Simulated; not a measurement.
# GeP (quartet): PBE, BLYP, r2SCAN, B97M-V, PBE0, B3LYP over vertical spin and charge gaps, def2-QZVPP

How well do these functionals follow the top wave-function level for GeP (quartet) over vertical spin and charge gaps?

Computed with an electronic-structure code, Gaussian basis. Level: def2-QZVPP, all electrons in the functionals.

The runs, in order: PBE, BLYP, r2SCAN, B97M-V, PBE0, B3LYP, at charge 0, quartet; charge 0, doublet; charge 0, sextet; charge 1, triplet; charge 1, quintet.

10 further runs of the same task are left out: 10 set aside as unsound or not needed.

## (1) The geometry

The geometry is a PBE0/def2-TZVP stationary point (not a proven minimum). No spin-orbit coupling is included. The filled d shell of Ge may be among the frozen orbitals whatever the setting's name suggests; the logs give the count.

2 atoms, charge 0, spin multiplicity 4.

Atoms are counted from 1 here; the program's logs count them from 0.

Bond lengths: Ge1–P2 2.428 Å.

No dispersion term is added; B97M-V holds VV10 nonlocal correlation. B3LYP takes the VWN-RPA correlation.

The geometry shown and the zero of energy belong to the point charge 0, quartet. The yardstick, RCCSD(T), and other wave-function levels (R restricted, U unrestricted, valence and pair active spaces) come from earlier runs.

## (2) PBE, charge 0, quartet

Contents of in.yaml:

```yaml
crystal:
  periodic: [false, false, false]
  atoms:
    - {symbol: Ge, position_ang: [0.000000, 0.000000, 0.000000]}
    - {symbol: P, position_ang: [0.000000, 0.000000, 2.427700]}
basis:
  gaussian: {orbitals: "def2-QZVPP.json"}
magnetization: {spin_polarized: true, initial_magnetization: 3}
hamiltonian: {xc: {name: PBE}}
output: {orbitals: {seedname: orbitals}}
```

Launch:

```sh
> dft run in.yaml --threads 1 --pin off --events-out ev --progress --plain --max-ram 2393MiB
```

The program printed (excerpt; [...] marks lines left out):

```text
Functional definition: PBE
  name "PBE"
  cite "Perdew, Burke & Ernzerhof, Phys. Rev. Lett. 77, 3865 (1996) doi:10.1103/PhysRevLett.77.3865"
  parent pbe
[...]
843 factors; their error is unknown
[...]
mean field -65792.69612684 eV, -2417.8369867702 hartree, gradient 2.3e-5 eV, S^2 3.758348; 11 other end points of the search recorded, 0 dependent functions left out
reference -65792.69615936 eV, -2417.8369879653 hartree; 25, 22 occupied and 134, 137 virtual orbitals, 843 factors
Total energy: -65792.69615936 eV, -2417.8369879653 hartree
```

It took 22 s on 1 thread of Arm Neoverse V1, shared host; peak memory 0.32 GiB.

From the report: ⟨S²⟩ of the determinant 3.758 (pure quartet: 3.75).

## (3) PBE, charge 0, doublet

Changes to in.yaml since step 2:

```diff
@@ -7,3 +7,3 @@
   gaussian: {orbitals: "def2-QZVPP.json"}
-magnetization: {spin_polarized: true, initial_magnetization: 3}
+magnetization: {spin_polarized: true, initial_magnetization: 1}
 hamiltonian: {xc: {name: PBE}}
```

Same command.

The program printed (excerpt; [...] marks lines left out):

```text
Functional definition: PBE
  name "PBE"
  cite "Perdew, Burke & Ernzerhof, Phys. Rev. Lett. 77, 3865 (1996) doi:10.1103/PhysRevLett.77.3865"
  parent pbe
[...]
843 factors; their error is unknown
[...]
mean field -65793.98747892 eV, -2417.8844430840 hartree, gradient 1.4e-5 eV, S^2 0.766498; 15 other end points of the search recorded, 0 dependent functions left out
reference -65793.98750776 eV, -2417.8844441437 hartree; 24, 23 occupied and 135, 136 virtual orbitals, 843 factors
Total energy: -65793.98750776 eV, -2417.8844441437 hartree
```

Run time: 30 s. Hardware: 1 thread of Arm Neoverse V1, shared host; peak memory 0.32 GiB.

From the report: ⟨S²⟩ of the determinant 0.766 (pure doublet: 0.75).

From charge 0, quartet: -29.8 kcal/mol.

## (4) PBE, charge 0, sextet

Changes to in.yaml since step 3:

```diff
@@ -7,3 +7,3 @@
   gaussian: {orbitals: "def2-QZVPP.json"}
-magnetization: {spin_polarized: true, initial_magnetization: 1}
+magnetization: {spin_polarized: true, initial_magnetization: 5}
 hamiltonian: {xc: {name: PBE}}
```

The command is unchanged.

The program printed (excerpt; [...] marks lines left out):

```text
Functional definition: PBE
  name "PBE"
  cite "Perdew, Burke & Ernzerhof, Phys. Rev. Lett. 77, 3865 (1996) doi:10.1103/PhysRevLett.77.3865"
  parent pbe
[...]
843 factors; their error is unknown
[...]
mean field -65791.00927311 eV, -2417.7749960390 hartree, gradient 8.5e-5 eV, S^2 8.752309; 0 other end points of the search recorded, 0 dependent functions left out
reference -65791.00930784 eV, -2417.7749973154 hartree; 26, 21 occupied and 133, 138 virtual orbitals, 843 factors
Total energy: -65791.00930784 eV, -2417.7749973154 hartree
```

Wall time 3.7 s (1 thread of Arm Neoverse V1, shared host).

From the report: ⟨S²⟩ of the determinant 8.752 (pure sextet: 8.75).

From charge 0, quartet: +38.9 kcal/mol.

## (5) PBE, charge 1, triplet

Changes to in.yaml since step 4:

```diff
@@ -7,3 +7,4 @@
   gaussian: {orbitals: "def2-QZVPP.json"}
-magnetization: {spin_polarized: true, initial_magnetization: 5}
+total_charge: 1
+magnetization: {spin_polarized: true, initial_magnetization: 2}
 hamiltonian: {xc: {name: PBE}}
```

Same command.

The program printed (excerpt; [...] marks lines left out):

```text
Functional definition: PBE
  name "PBE"
  cite "Perdew, Burke & Ernzerhof, Phys. Rev. Lett. 77, 3865 (1996) doi:10.1103/PhysRevLett.77.3865"
  parent pbe
[...]
843 factors; their error is unknown
[...]
mean field -65785.81727880 eV, -2417.5841937674 hartree, gradient 2.0e-5 eV, S^2 2.005595; 5 other end points of the search recorded, 0 dependent functions left out
reference -65785.81731500 eV, -2417.5841950975 hartree; 24, 22 occupied and 135, 137 virtual orbitals, 843 factors
Total energy: -65785.81731500 eV, -2417.5841950975 hartree
```

It took 12 s on 1 thread of Arm Neoverse V1, shared host; peak memory 0.28 GiB.

From the report: ⟨S²⟩ of the determinant 2.006 (pure triplet: 2.00).

From charge 0, quartet: +158.6 kcal/mol.

## (6) PBE, charge 1, quintet

Changes to in.yaml since step 5:

```diff
@@ -8,3 +8,3 @@
 total_charge: 1
-magnetization: {spin_polarized: true, initial_magnetization: 2}
+magnetization: {spin_polarized: true, initial_magnetization: 4}
 hamiltonian: {xc: {name: PBE}}
```

The command is unchanged.

The program printed (excerpt; [...] marks lines left out):

```text
Functional definition: PBE
  name "PBE"
  cite "Perdew, Burke & Ernzerhof, Phys. Rev. Lett. 77, 3865 (1996) doi:10.1103/PhysRevLett.77.3865"
  parent pbe
[...]
843 factors; their error is unknown
[...]
mean field -65784.00030013 eV, -2417.5174210330 hartree, gradient 4.7e-5 eV, S^2 6.002394; 1 other end points of the search recorded, 0 dependent functions left out
reference -65784.00034118 eV, -2417.5174225414 hartree; 25, 21 occupied and 134, 138 virtual orbitals, 843 factors
Total energy: -65784.00034118 eV, -2417.5174225414 hartree
```

Run time: 6.5 s. Hardware: 1 thread of Arm Neoverse V1, shared host; peak memory 0.26 GiB.

From the report: ⟨S²⟩ of the determinant 6.002 (pure quintet: 6.00).

From charge 0, quartet: +200.5 kcal/mol.

## (7) BLYP, charge 0, quartet

Contents of in.yaml:

```yaml
crystal:
  periodic: [false, false, false]
  atoms:
    - {symbol: Ge, position_ang: [0.000000, 0.000000, 0.000000]}
    - {symbol: P, position_ang: [0.000000, 0.000000, 2.427700]}
basis:
  gaussian: {orbitals: "def2-QZVPP.json"}
magnetization: {spin_polarized: true, initial_magnetization: 3}
hamiltonian: {xc: {name: BLYP}}
```

The command is unchanged.

The program printed (excerpt; [...] marks lines left out):

```text
Functional definition: BLYP
  name "BLYP"
  cite "Becke, Phys. Rev. A 38, 3098 (1988) doi:10.1103/PhysRevA.38.3098"
  cite "Lee, Yang & Parr, Phys. Rev. B 37, 785 (1988) doi:10.1103/PhysRevB.37.785"
[...]
843 factors; their error is unknown
[...]
mean field -65807.39424732 eV, -2418.3771327351 hartree, gradient 1.5e-5 eV, S^2 3.755973; 11 other end points of the search recorded, 0 dependent functions left out
reference -65807.39448808 eV, -2418.3771415829 hartree; 25, 22 occupied and 134, 137 virtual orbitals, 843 factors
Total energy: -65807.39448808 eV, -2418.3771415829 hartree
```

Run time: 22 s. Hardware: 1 thread of Arm Neoverse V1, shared host; peak memory 0.32 GiB.

From the report: ⟨S²⟩ of the determinant 3.756 (pure quartet: 3.75).

## (8) BLYP, charge 0, doublet

Changes to in.yaml since step 7:

```diff
@@ -7,3 +7,3 @@
   gaussian: {orbitals: "def2-QZVPP.json"}
-magnetization: {spin_polarized: true, initial_magnetization: 3}
+magnetization: {spin_polarized: true, initial_magnetization: 1}
 hamiltonian: {xc: {name: BLYP}}
```

The command is unchanged.

The program printed (excerpt; [...] marks lines left out):

```text
Functional definition: BLYP
  name "BLYP"
  cite "Becke, Phys. Rev. A 38, 3098 (1988) doi:10.1103/PhysRevA.38.3098"
  cite "Lee, Yang & Parr, Phys. Rev. B 37, 785 (1988) doi:10.1103/PhysRevB.37.785"
[...]
843 factors; their error is unknown
[...]
mean field -65808.81391115 eV, -2418.4293044185 hartree, gradient 6.9e-6 eV, S^2 0.759640; 14 other end points of the search recorded, 0 dependent functions left out
reference -65808.81414444 eV, -2418.4293129917 hartree; 24, 23 occupied and 135, 136 virtual orbitals, 843 factors
Total energy: -65808.81414444 eV, -2418.4293129917 hartree
```

It took 31 s on 1 thread of Arm Neoverse V1, shared host; peak memory 0.32 GiB.

From the report: ⟨S²⟩ of the determinant 0.760 (pure doublet: 0.75).

From charge 0, quartet: -32.7 kcal/mol.

## (9) BLYP, charge 0, sextet

Changes to in.yaml since step 8:

```diff
@@ -7,3 +7,3 @@
   gaussian: {orbitals: "def2-QZVPP.json"}
-magnetization: {spin_polarized: true, initial_magnetization: 1}
+magnetization: {spin_polarized: true, initial_magnetization: 5}
 hamiltonian: {xc: {name: BLYP}}
```

Same command.

The program printed (excerpt; [...] marks lines left out):

```text
Functional definition: BLYP
  name "BLYP"
  cite "Becke, Phys. Rev. A 38, 3098 (1988) doi:10.1103/PhysRevA.38.3098"
  cite "Lee, Yang & Parr, Phys. Rev. B 37, 785 (1988) doi:10.1103/PhysRevB.37.785"
[...]
843 factors; their error is unknown
[...]
mean field -65805.48997892 eV, -2418.3071521622 hartree, gradient 4.3e-5 eV, S^2 8.751826; 0 other end points of the search recorded, 0 dependent functions left out
reference -65805.49022648 eV, -2418.3071612599 hartree; 26, 21 occupied and 133, 138 virtual orbitals, 843 factors
Total energy: -65805.49022648 eV, -2418.3071612599 hartree
```

Run time: 4 s. Hardware: 1 thread of Arm Neoverse V1, shared host.

From the report: ⟨S²⟩ of the determinant 8.752 (pure sextet: 8.75).

From charge 0, quartet: +43.9 kcal/mol.

## (10) BLYP, charge 1, triplet

Changes to in.yaml since step 9:

```diff
@@ -7,3 +7,4 @@
   gaussian: {orbitals: "def2-QZVPP.json"}
-magnetization: {spin_polarized: true, initial_magnetization: 5}
+total_charge: 1
+magnetization: {spin_polarized: true, initial_magnetization: 2}
 hamiltonian: {xc: {name: BLYP}}
```

Launched as before.

The program printed (excerpt; [...] marks lines left out):

```text
Functional definition: BLYP
  name "BLYP"
  cite "Becke, Phys. Rev. A 38, 3098 (1988) doi:10.1103/PhysRevA.38.3098"
  cite "Lee, Yang & Parr, Phys. Rev. B 37, 785 (1988) doi:10.1103/PhysRevB.37.785"
[...]
843 factors; their error is unknown
[...]
mean field -65800.74263116 eV, -2418.1326903497 hartree, gradient 1.6e-5 eV, S^2 2.003997; 5 other end points of the search recorded, 0 dependent functions left out
reference -65800.74288412 eV, -2418.1326996461 hartree; 24, 22 occupied and 135, 137 virtual orbitals, 843 factors
Total energy: -65800.74288412 eV, -2418.1326996461 hartree
```

Wall time 13 s (1 thread of Arm Neoverse V1, shared host); peak memory 0.28 GiB.

From the report: ⟨S²⟩ of the determinant 2.004 (pure triplet: 2.00).

From charge 0, quartet: +153.4 kcal/mol.

## (11) BLYP, charge 1, quintet

Changes to in.yaml since step 10:

```diff
@@ -8,3 +8,3 @@
 total_charge: 1
-magnetization: {spin_polarized: true, initial_magnetization: 2}
+magnetization: {spin_polarized: true, initial_magnetization: 4}
 hamiltonian: {xc: {name: BLYP}}
```

The command is unchanged.

The program printed (excerpt; [...] marks lines left out):

```text
Functional definition: BLYP
  name "BLYP"
  cite "Becke, Phys. Rev. A 38, 3098 (1988) doi:10.1103/PhysRevA.38.3098"
  cite "Lee, Yang & Parr, Phys. Rev. B 37, 785 (1988) doi:10.1103/PhysRevB.37.785"
[...]
843 factors; their error is unknown
[...]
mean field -65798.77019590 eV, -2418.0602046909 hartree, gradient 2.5e-5 eV, S^2 6.001913; 1 other end points of the search recorded, 0 dependent functions left out
reference -65798.77045602 eV, -2418.0602142503 hartree; 25, 21 occupied and 134, 138 virtual orbitals, 843 factors
Total energy: -65798.77045602 eV, -2418.0602142503 hartree
```

It took 6.5 s on 1 thread of Arm Neoverse V1, shared host; peak memory 0.26 GiB.

From the report: ⟨S²⟩ of the determinant 6.002 (pure quintet: 6.00).

From charge 0, quartet: +198.9 kcal/mol.

## (12) r2SCAN, charge 0, quartet

Contents of in.yaml:

```yaml
crystal:
  periodic: [false, false, false]
  atoms:
    - {symbol: Ge, position_ang: [0.000000, 0.000000, 0.000000]}
    - {symbol: P, position_ang: [0.000000, 0.000000, 2.427700]}
basis:
  gaussian: {orbitals: "def2-QZVPP.json"}
magnetization: {spin_polarized: true, initial_magnetization: 3}
hamiltonian: {xc: {name: r2SCAN}}
```

Launched as before.

The program printed (excerpt; [...] marks lines left out):

```text
Functional definition: r2SCAN
  name "r2SCAN"
  cite "Furness, Kaplan, Ning, Perdew & Sun, J. Phys. Chem. Lett. 11, 8208 (2020) doi:10.1021/acs.jpclett.0c02405"
  cite "Furness, Kaplan, Ning, Perdew & Sun, J. Phys. Chem. Lett. 11, 9248 (2020) doi:10.1021/acs.jpclett.0c03077"
  parent r2scan
[...]
843 factors; their error is unknown
[...]
mean field -65804.31726126 eV, -2418.2640555832 hartree, gradient 1.3e-5 eV, S^2 3.768092; 12 other end points of the search recorded, 0 dependent functions left out
reference -65804.31727454 eV, -2418.2640560712 hartree; 25, 22 occupied and 134, 137 virtual orbitals, 843 factors
Total energy: -65804.31727454 eV, -2418.2640560712 hartree
```

Wall time 62 s (1 thread of Arm Neoverse V1, shared host); peak memory 0.37 GiB.

From the report: ⟨S²⟩ of the determinant 3.768 (pure quartet: 3.75).

## (13) r2SCAN, charge 0, doublet

Changes to in.yaml since step 12:

```diff
@@ -7,3 +7,3 @@
   gaussian: {orbitals: "def2-QZVPP.json"}
-magnetization: {spin_polarized: true, initial_magnetization: 3}
+magnetization: {spin_polarized: true, initial_magnetization: 1}
 hamiltonian: {xc: {name: r2SCAN}}
```

Launched as before.

The program printed (excerpt; [...] marks lines left out):

```text
Functional definition: r2SCAN
  name "r2SCAN"
  cite "Furness, Kaplan, Ning, Perdew & Sun, J. Phys. Chem. Lett. 11, 8208 (2020) doi:10.1021/acs.jpclett.0c02405"
  cite "Furness, Kaplan, Ning, Perdew & Sun, J. Phys. Chem. Lett. 11, 9248 (2020) doi:10.1021/acs.jpclett.0c03077"
  parent r2scan
[...]
843 factors; their error is unknown
[...]
mean field -65805.43212267 eV, -2418.3050259841 hartree, gradient 2.8e-5 eV, S^2 0.881931; 12 other end points of the search recorded, 0 dependent functions left out
reference -65805.43213566 eV, -2418.3050264616 hartree; 24, 23 occupied and 135, 136 virtual orbitals, 843 factors
Total energy: -65805.43213566 eV, -2418.3050264616 hartree
```

Wall time 65 s (1 thread of Arm Neoverse V1, shared host); peak memory 0.34 GiB.

From the report: ⟨S²⟩ of the determinant 0.882 (pure doublet: 0.75).

From charge 0, quartet: -25.7 kcal/mol.

## (14) r2SCAN, charge 0, sextet

Changes to in.yaml since step 13:

```diff
@@ -7,3 +7,3 @@
   gaussian: {orbitals: "def2-QZVPP.json"}
-magnetization: {spin_polarized: true, initial_magnetization: 1}
+magnetization: {spin_polarized: true, initial_magnetization: 5}
 hamiltonian: {xc: {name: r2SCAN}}
```

Launched as before.

The program printed (excerpt; [...] marks lines left out):

```text
Functional definition: r2SCAN
  name "r2SCAN"
  cite "Furness, Kaplan, Ning, Perdew & Sun, J. Phys. Chem. Lett. 11, 8208 (2020) doi:10.1021/acs.jpclett.0c02405"
  cite "Furness, Kaplan, Ning, Perdew & Sun, J. Phys. Chem. Lett. 11, 9248 (2020) doi:10.1021/acs.jpclett.0c03077"
  parent r2scan
[...]
843 factors; their error is unknown
[...]
mean field -65802.77711510 eV, -2418.2074562557 hartree, gradient 3.0e-5 eV, S^2 8.755052; 0 other end points of the search recorded, 0 dependent functions left out
reference -65802.77712858 eV, -2418.2074567509 hartree; 26, 21 occupied and 133, 138 virtual orbitals, 843 factors
Total energy: -65802.77712858 eV, -2418.2074567509 hartree
```

Wall time 14 s (1 thread of Arm Neoverse V1, shared host); peak memory 0.3 GiB.

From the report: ⟨S²⟩ of the determinant 8.755 (pure sextet: 8.75).

From charge 0, quartet: +35.5 kcal/mol.

## (15) r2SCAN, charge 1, triplet

Changes to in.yaml since step 14:

```diff
@@ -7,3 +7,4 @@
   gaussian: {orbitals: "def2-QZVPP.json"}
-magnetization: {spin_polarized: true, initial_magnetization: 5}
+total_charge: 1
+magnetization: {spin_polarized: true, initial_magnetization: 2}
 hamiltonian: {xc: {name: r2SCAN}}
```

Launched as before.

The program printed (excerpt; [...] marks lines left out):

```text
Functional definition: r2SCAN
  name "r2SCAN"
  cite "Furness, Kaplan, Ning, Perdew & Sun, J. Phys. Chem. Lett. 11, 8208 (2020) doi:10.1021/acs.jpclett.0c02405"
  cite "Furness, Kaplan, Ning, Perdew & Sun, J. Phys. Chem. Lett. 11, 9248 (2020) doi:10.1021/acs.jpclett.0c03077"
  parent r2scan
[...]
843 factors; their error is unknown
[...]
mean field -65797.21598667 eV, -2418.0030885552 hartree, gradient 2.2e-5 eV, S^2 2.010601; 6 other end points of the search recorded, 0 dependent functions left out
reference -65797.21600174 eV, -2418.0030891091 hartree; 24, 22 occupied and 135, 137 virtual orbitals, 843 factors
Total energy: -65797.21600174 eV, -2418.0030891091 hartree
```

Run time: 37 s. Hardware: 1 thread of Arm Neoverse V1, shared host; peak memory 0.32 GiB.

From the report: ⟨S²⟩ of the determinant 2.011 (pure triplet: 2.00).

From charge 0, quartet: +163.8 kcal/mol.

## (16) r2SCAN, charge 1, quintet

Changes to in.yaml since step 15:

```diff
@@ -8,3 +8,3 @@
 total_charge: 1
-magnetization: {spin_polarized: true, initial_magnetization: 2}
+magnetization: {spin_polarized: true, initial_magnetization: 4}
 hamiltonian: {xc: {name: r2SCAN}}
```

The command is unchanged.

The program printed (excerpt; [...] marks lines left out):

```text
Functional definition: r2SCAN
  name "r2SCAN"
  cite "Furness, Kaplan, Ning, Perdew & Sun, J. Phys. Chem. Lett. 11, 8208 (2020) doi:10.1021/acs.jpclett.0c02405"
  cite "Furness, Kaplan, Ning, Perdew & Sun, J. Phys. Chem. Lett. 11, 9248 (2020) doi:10.1021/acs.jpclett.0c03077"
  parent r2scan
[...]
843 factors; their error is unknown
[...]
mean field -65795.57514611 eV, -2417.9427887770 hartree, gradient 4.8e-5 eV, S^2 6.005480; 1 other end points of the search recorded, 0 dependent functions left out
reference -65795.57516204 eV, -2417.9427893623 hartree; 25, 21 occupied and 134, 138 virtual orbitals, 843 factors
Total energy: -65795.57516204 eV, -2417.9427893623 hartree
```

Wall time 18 s (1 thread of Arm Neoverse V1, shared host); peak memory 0.29 GiB.

From the report: ⟨S²⟩ of the determinant 6.005 (pure quintet: 6.00).

From charge 0, quartet: +201.6 kcal/mol.

## (17) B97M-V, charge 0, quartet

Contents of in.yaml:

```yaml
crystal:
  periodic: [false, false, false]
  atoms:
    - {symbol: Ge, position_ang: [0.000000, 0.000000, 0.000000]}
    - {symbol: P, position_ang: [0.000000, 0.000000, 2.427700]}
basis:
  gaussian: {orbitals: "def2-QZVPP.json"}
magnetization: {spin_polarized: true, initial_magnetization: 3}
hamiltonian: {xc: {name: B97M-V}}
```

Same command.

The program printed (excerpt; [...] marks lines left out):

```text
Functional definition: B97M-V
  name "B97M-V"
  cite "Mardirossian & Head-Gordon, J. Chem. Phys. 142, 074111 (2015) doi:10.1063/1.4907719"
  cite "Becke, J. Chem. Phys. 107, 8554 (1997) doi:10.1063/1.475007"
  cite "Vydrov & Van Voorhis, J. Chem. Phys. 133, 244103 (2010) doi:10.1063/1.3521275"
  # Of w^i u^j: cxij and so on, Table III.
[...]
  gx(w, u) = cx00 + cx01*u + cx02*u^2 + (cx10 + cx11*u)*w
[...]
  gos(w, u) = cos00 + cos01*u + cos03*u^3 + cos10*w + cos32*w^3*u^2
[...]
      + integral(e_c_pw_mod_opposite_spin*gos(b97_w_opposite, b97_u_opposite)) + vv10(b, c)
843 factors; their error is unknown
[...]
mean field -65792.08907523 eV, -2417.8146780351 hartree, gradient 1.1e-5 eV, S^2 3.763716; 11 other end points of the search recorded, 0 dependent functions left out
reference -65792.08912081 eV, -2417.8146797101 hartree; 25, 22 occupied and 134, 137 virtual orbitals, 843 factors
Total energy: -65792.08912081 eV, -2417.8146797101 hartree
```

It took 81 s on 1 thread of Arm Neoverse V1, shared host; peak memory 0.42 GiB.

From the report: ⟨S²⟩ of the determinant 3.764 (pure quartet: 3.75).

## (18) B97M-V, charge 0, doublet

Changes to in.yaml since step 17:

```diff
@@ -7,3 +7,3 @@
   gaussian: {orbitals: "def2-QZVPP.json"}
-magnetization: {spin_polarized: true, initial_magnetization: 3}
+magnetization: {spin_polarized: true, initial_magnetization: 1}
 hamiltonian: {xc: {name: B97M-V}}
```

Launched as before.

The program printed (excerpt; [...] marks lines left out):

```text
Functional definition: B97M-V
  name "B97M-V"
  cite "Mardirossian & Head-Gordon, J. Chem. Phys. 142, 074111 (2015) doi:10.1063/1.4907719"
  cite "Becke, J. Chem. Phys. 107, 8554 (1997) doi:10.1063/1.475007"
  cite "Vydrov & Van Voorhis, J. Chem. Phys. 133, 244103 (2010) doi:10.1063/1.3521275"
  # Of w^i u^j: cxij and so on, Table III.
[...]
  gx(w, u) = cx00 + cx01*u + cx02*u^2 + (cx10 + cx11*u)*w
[...]
  gos(w, u) = cos00 + cos01*u + cos03*u^3 + cos10*w + cos32*w^3*u^2
[...]
      + integral(e_c_pw_mod_opposite_spin*gos(b97_w_opposite, b97_u_opposite)) + vv10(b, c)
843 factors; their error is unknown
[...]
mean field -65793.30194401 eV, -2417.8592501406 hartree, gradient 9.9e-6 eV, S^2 0.780127; 13 other end points of the search recorded, 0 dependent functions left out
reference -65793.30198580 eV, -2417.8592516763 hartree; 24, 23 occupied and 135, 136 virtual orbitals, 843 factors
Total energy: -65793.30198580 eV, -2417.8592516763 hartree
```

It took 1.7 min on 1 thread of Arm Neoverse V1, shared host; peak memory 0.42 GiB.

From the report: ⟨S²⟩ of the determinant 0.780 (pure doublet: 0.75).

From charge 0, quartet: -28.0 kcal/mol.

[end of part 1 of 2]
